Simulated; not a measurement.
# C₇H₁₄: single points with varied inputs, part 2 of 2

Gaussian basis; the settings change from run to run.

## 8. RPA/def2-TZVPP

Set apart from the defaults: atoms shaken by 0.15 Å, a point charge of 0.50 e beside it, high accuracy.

Input file in.yaml:

```yaml
crystal:
  periodic: [false, false, false]
  atoms:
    - {symbol: C, position_ang: [-0.579118, -1.437837, -1.301198]}
    - {symbol: C, position_ang: [0.268037, -0.739780, -0.258554]}
    - {symbol: C, position_ang: [0.534982, -1.177683, 1.337652]}
    - {symbol: C, position_ang: [-0.361994, 0.225013, 1.812758]}
    - {symbol: C, position_ang: [-0.661592, 1.069532, 0.658618]}
    - {symbol: C, position_ang: [0.356585, 0.673714, -0.342183]}
    - {symbol: C, position_ang: [0.766714, 1.462022, -1.561133]}
    - {symbol: H, position_ang: [-0.693460, -2.390286, -1.147106]}
    - {symbol: H, position_ang: [-1.366585, -0.958018, -0.882258]}
    - {symbol: H, position_ang: [-0.359523, -0.993551, -2.333514]}
    - {symbol: H, position_ang: [1.594604, -1.357266, -0.526127]}
    - {symbol: H, position_ang: [1.519937, -1.108257, 2.071628]}
    - {symbol: H, position_ang: [0.148983, -2.171395, 1.437718]}
    - {symbol: H, position_ang: [-1.631087, -0.503388, 1.704470]}
    - {symbol: H, position_ang: [-0.648503, 0.224106, 2.938333]}
    - {symbol: H, position_ang: [-1.551694, 1.293742, 0.229215]}
    - {symbol: H, position_ang: [-0.261986, 2.008112, 1.309550]}
    - {symbol: H, position_ang: [1.762453, 0.946060, 0.244160]}
    - {symbol: H, position_ang: [1.384565, 1.257535, -2.152988]}
    - {symbol: H, position_ang: [-0.306970, 1.678853, -1.844200]}
    - {symbol: H, position_ang: [0.793222, 2.472748, -1.326218]}
basis:
  gaussian: {orbitals: def2-TZVPP, point_charges: [{charge: 0.50, position_ang: [6.195, -0.901, -0.717]}]}
hamiltonian: {xc: {name: HF}}
correlation: {method: rpa}
accuracy: high
```

Command:

```bash
$ dft run in.yaml --threads 2 --pin off --events-out ev --progress --plain --max-ram 32768MiB --backend cuda --devices 0, --max-vram 18GiB
```

Standard output:

```text
Functional definition: HF
  name "HF"
  cite "Fock, Z. Phys. 61, 126 (1930) doi:10.1007/BF01340294"
  parent pbe
  exchange = exact_x
  correlation = 0
7612 factors; integrals over basis functions are off by at most 4.2e-8 eV
mean field evaluation 1: about -7417.3249 eV, gradient 4.6e1 eV
mean field evaluation 2: about -7417.7465 eV, gradient 4.5e1 eV
mean field evaluation 4: about -7423.9357 eV, gradient 7.8e0 eV
mean field evaluation 8: about -7424.1492 eV, gradient 4.9e-1 eV
mean field evaluation 16: about -7424.1512 eV, gradient 4.5e-7 eV
mean field -7424.15122512 eV, -272.8325252526 hartree, gradient 1.4e-8 eV, S^2 0.000000; 0 other end points of the search recorded, 0 dependent functions left out; unrestricted orbitals would lower it
7 core orbitals not correlated: weight in the atoms' cores, before any rotation towards them, 1.000 or more for the frozen orbitals, at most 0.000 for the correlated occupied ones
reference -7424.15122512 eV, -272.8325252526 hartree; 21, 21 occupied and 385, 385 virtual orbitals, 7612 factors
Total energy: -7465.78329901 eV, -274.3624757489 hartree
```

It took 21 s on 1 × H100 (card shared with other runs) with 2 threads of AMD EPYC 7R13, shared host; peak host memory 5.5 GiB.

## 9. CAM-B3LYP/6-31++G**

Options: D3(BJ) dispersion.

Input file in.yaml:

```yaml
crystal:
  periodic: [false, false, false]
  atoms:
    - {symbol: C, position_ang: [-0.533653, -1.317216, -1.155892]}
    - {symbol: C, position_ang: [0.564113, -0.798526, -0.238259]}
    - {symbol: C, position_ang: [0.308409, -1.170781, 1.222482]}
    - {symbol: C, position_ang: [-0.683068, -0.112346, 1.735727]}
    - {symbol: C, position_ang: [-0.521845, 1.096006, 0.792406]}
    - {symbol: C, position_ang: [0.626700, 0.735005, -0.158223]}
    - {symbol: C, position_ang: [0.599294, 1.480678, -1.477021]}
    - {symbol: H, position_ang: [-0.585971, -2.407835, -1.109101]}
    - {symbol: H, position_ang: [-1.516466, -0.929700, -0.872286]}
    - {symbol: H, position_ang: [-0.356945, -1.039709, -2.197362]}
    - {symbol: H, position_ang: [1.523106, -1.200786, -0.582594]}
    - {symbol: H, position_ang: [1.247019, -1.103911, 1.781018]}
    - {symbol: H, position_ang: [-0.062660, -2.191891, 1.340794]}
    - {symbol: H, position_ang: [-1.707220, -0.490914, 1.705073]}
    - {symbol: H, position_ang: [-0.482778, 0.147737, 2.776897]}
    - {symbol: H, position_ang: [-1.437865, 1.262108, 0.217133]}
    - {symbol: H, position_ang: [-0.322399, 2.026261, 1.329063]}
    - {symbol: H, position_ang: [1.569380, 0.976158, 0.350364]}
    - {symbol: H, position_ang: [1.415010, 1.165937, -2.134003]}
    - {symbol: H, position_ang: [-0.342054, 1.316121, -2.008037]}
    - {symbol: H, position_ang: [0.699901, 2.557595, -1.318179]}
basis:
  gaussian: {orbitals: "6-31++G**"}
hamiltonian: {xc: {name: CAM-B3LYP}, dispersion: d3bj}
output: {forces: true}
```

Command:

```bash
$ dft run in.yaml --threads 2 --pin off --events-out ev --progress --plain --max-ram 32768MiB --backend cpu
```

Standard output, shortened:

```text
Functional definition: CAM-B3LYP
  name "CAM-B3LYP"
  cite "Yanai, Tew & Handy, Chem. Phys. Lett. 393, 51 (2004) doi:10.1016/j.cplett.2004.06.011"
  cite "Iikura, Tsuneda, Yanai & Hirao, J. Chem. Phys. 115, 3540 (2001) doi:10.1063/1.1383587"
  cite "Becke, Phys. Rev. A 38, 3098 (1988) doi:10.1103/PhysRevA.38.3098"
  cite "Lee, Yang & Parr, Phys. Rev. B 37, 785 (1988) doi:10.1103/PhysRevB.37.785"
  cite "Vosko, Wilk & Nusair, Can. J. Phys. 58, 1200 (1980) doi:10.1139/p80-159"
[...]
  # Exact exchange under (alpha + beta erf(omega r))/r, Becke's under what is left of 1/r.
[...]
1981 factors; integrals over basis functions are off by at most 1.3e-3 eV
658 factors; integrals over basis functions are off by at most 1.6e-5 eV
[...]
mean field -7484.05399938 eV, -275.0339116033 hartree, gradient 4.4e-5 eV, S^2 0.000000; 0 other end points of the search recorded, 0 dependent functions left out
[...]
Atom 11 at     1.247019    -1.103911     1.781018 Å, force     0.044117    -0.004740     0.030536 eV/Å
Atom 12 at    -0.062660    -2.191891     1.340794 Å, force    -0.015781    -0.057184     0.009703 eV/Å
Atom 13 at    -1.707220    -0.490914     1.705073 Å, force    -0.055209    -0.022993     0.001291 eV/Å
Atom 14 at    -0.482778     0.147737     2.776897 Å, force     0.006972     0.015427     0.059396 eV/Å
Atom 15 at    -1.437865     1.262108     0.217133 Å, force    -0.047450     0.015984    -0.023894 eV/Å
Atom 16 at    -0.322399     2.026261     1.329063 Å, force     0.010242     0.053249     0.027356 eV/Å
Atom 17 at     1.569380     0.976158     0.350364 Å, force     0.038162     0.021861     0.008669 eV/Å
Atom 18 at     1.415010     1.165937    -2.134003 Å, force     0.036827    -0.016130    -0.034111 eV/Å
Atom 19 at    -0.342054     1.316121    -2.008037 Å, force    -0.033784     0.001443    -0.029206 eV/Å
Atom 20 at     0.699901     2.557595    -1.318179 Å, force     0.004500     0.051636     0.005983 eV/Å
Dipole moment:     0.028847     0.001163     0.008555 e Å
```

It took 10 s on 2 threads of AMD EPYC 7R13, shared host.

Largest force 0.180 eV/Å, dipole 0.14 D.

## 10. SVWN5/cc-pVTZ-DK

Options: atoms shaken by 0.08 Å, density fitting with cc-pVTZ-jkfit, the search for lower states set to full.

Input file in.yaml:

```yaml
crystal:
  periodic: [false, false, false]
  atoms:
    - {symbol: C, position_ang: [-0.478254, -1.262148, -1.109336]}
    - {symbol: C, position_ang: [0.512439, -0.821353, -0.190201]}
    - {symbol: C, position_ang: [0.295409, -1.219007, 1.097491]}
    - {symbol: C, position_ang: [-0.731261, -0.174142, 1.718197]}
    - {symbol: C, position_ang: [-0.614667, 1.017472, 0.833612]}
    - {symbol: C, position_ang: [0.611875, 0.767965, -0.024878]}
    - {symbol: C, position_ang: [0.670640, 1.440028, -1.380885]}
    - {symbol: H, position_ang: [-0.405993, -2.420199, -1.076930]}
    - {symbol: H, position_ang: [-1.671084, -0.991422, -0.823047]}
    - {symbol: H, position_ang: [-0.383847, -1.069914, -2.275412]}
    - {symbol: H, position_ang: [1.532816, -1.266042, -0.564323]}
    - {symbol: H, position_ang: [1.316010, -1.112768, 1.746706]}
    - {symbol: H, position_ang: [-0.129769, -2.216741, 1.345287]}
    - {symbol: H, position_ang: [-1.840625, -0.569949, 1.688139]}
    - {symbol: H, position_ang: [-0.441049, 0.058070, 2.968033]}
    - {symbol: H, position_ang: [-1.368456, 1.053580, 0.135874]}
    - {symbol: H, position_ang: [-0.228005, 2.057573, 1.244744]}
    - {symbol: H, position_ang: [1.552105, 0.852587, 0.232628]}
    - {symbol: H, position_ang: [1.467653, 1.164950, -2.024279]}
    - {symbol: H, position_ang: [-0.364528, 1.407837, -2.015785]}
    - {symbol: H, position_ang: [0.769683, 2.651452, -1.266691]}
basis:
  gaussian: {orbitals: cc-pVTZ-DK, fitting: {mean_field: cc-pVTZ-jkfit}}
hamiltonian: {xc: {name: SVWN5}}
scf: {lower_state_search: full}
output: {forces: true}
```

Command:

```bash
$ dft run in.yaml --threads 2 --pin off --events-out ev --progress --plain --max-ram 32768MiB --backend cuda --devices 0, --max-vram 18GiB
```

Standard output, shortened:

```text
Functional definition: SVWN5
  name "SVWN5"
  cite "Dirac, Proc. Camb. Phil. Soc. 26, 376 (1930) doi:10.1017/S0305004100016108"
  cite "Slater, Phys. Rev. 81, 385 (1951) doi:10.1103/PhysRev.81.385"
  cite "Vosko, Wilk & Nusair, Can. J. Phys. 58, 1200 (1980) doi:10.1139/p80-159"
[...]
973 factors; integrals over basis functions are off by at most 7.2e-1 eV
[...]
mean field -7419.33995679 eV, -272.6557144028 hartree, gradient 8.5e-5 eV, S^2 0.000000; 0 other end points of the search recorded, 0 dependent functions left out
[...]
reference -7419.34000806 eV, -272.6557162871 hartree; 28, 28 occupied and 378, 378 virtual orbitals, 973 factors
Total energy: -7419.34000806 eV, -272.6557162871 hartree
Relativity: scalar
Atom 0 at    -0.478254    -1.262148    -1.109336 Å, force    -4.392348    -2.346987    -3.126448 eV/Å
[...]
Atom 11 at     1.316010    -1.112768     1.746706 Å, force    -2.058407    -0.288248    -1.218630 eV/Å
Atom 12 at    -0.129769    -2.216741     1.345287 Å, force     0.439135    -0.001994    -0.513496 eV/Å
Atom 13 at    -1.840625    -0.569949     1.688139 Å, force     1.882268     0.520285     0.284649 eV/Å
Atom 14 at    -0.441049     0.058070     2.968033 Å, force    -0.942169    -0.679722    -3.493115 eV/Å
Atom 15 at    -1.368456     1.053580     0.135874 Å, force    -2.349289     0.727522    -1.516151 eV/Å
Atom 16 at    -0.228005     2.057573     1.244744 Å, force    -1.883644    -1.499207    -0.026990 eV/Å
Atom 17 at     1.552105     0.852587     0.232628 Å, force     4.891539     1.009817     3.060754 eV/Å
Atom 18 at     1.467653     1.164950    -2.024279 Å, force     1.028956    -0.646969    -0.652441 eV/Å
Atom 19 at    -0.364528     1.407837    -2.015785 Å, force     2.058209    -0.333145     1.312647 eV/Å
Atom 20 at     0.769683     2.651452    -1.266691 Å, force    -0.039857    -2.430790    -0.033691 eV/Å
Dipole moment:     0.091434    -0.035397    -0.044541 e Å
```

Wall time 3.8 s (1 × H100 (card shared with other runs) with 2 threads of AMD EPYC 7R13, shared host).

Largest force 7.673 eV/Å, dipole 0.52 D.

## 11. The runs in one table

```csv
level,charge,multiplicity,geometry,functions,energy (eV),time
SPW92/aug-pcseg-2,0,1,"relaxed, point charge",644,-7422.098,36 s
BHLYP/STO-3G,0,1,relaxed,49,-7395.201,0.8 s
MP2/aug-pcseg-2,0,3,relaxed,644,-7462.406,87 s
r2SCANh/def2-SVPD,0,1,shaken,252,-7477.062,6.5 s
B3LYP5/def2-mTZVP,0,1,relaxed,175,-7484.599,6 s
revPBE/def2-SVPD,0,1,shaken,252,-7481.722,5 s
RPA/def2-TZVPP,0,1,"shaken, point charge",413,-7465.783,21 s
CAM-B3LYP/6-31++G**,0,1,relaxed,217,-7484.455,10 s
SVWN5/cc-pVTZ-DK,0,1,shaken,406,-7419.340,3.8 s
```

## 12. What came out

The summary covers parts 1 to 2.

| quantity | value |
| --- | --- |
| runs | 9 |
| quickest | BHLYP/STO-3G, 0.8 s |
| slowest | MP2/aug-pcseg-2, 87 s |
| spread of total energies, same state and geometry | 89.4 eV |
| dipole, same state and geometry | 0.14 to 0.15 D |

Run time spans a factor of 108, from BHLYP/STO-3G to MP2/aug-pcseg-2. The jobs differ in tasks and options as well as level. The totals spread over 89 eV; they can't be compared across methods or bases. At the PBE0-D4/def2-TZVP geometry and in the same state, the sound runs without point charges leave forces up to 0.33 eV/Å (B3LYP5/def2-mTZVP), against 7.7 eV/Å where the atoms were moved.
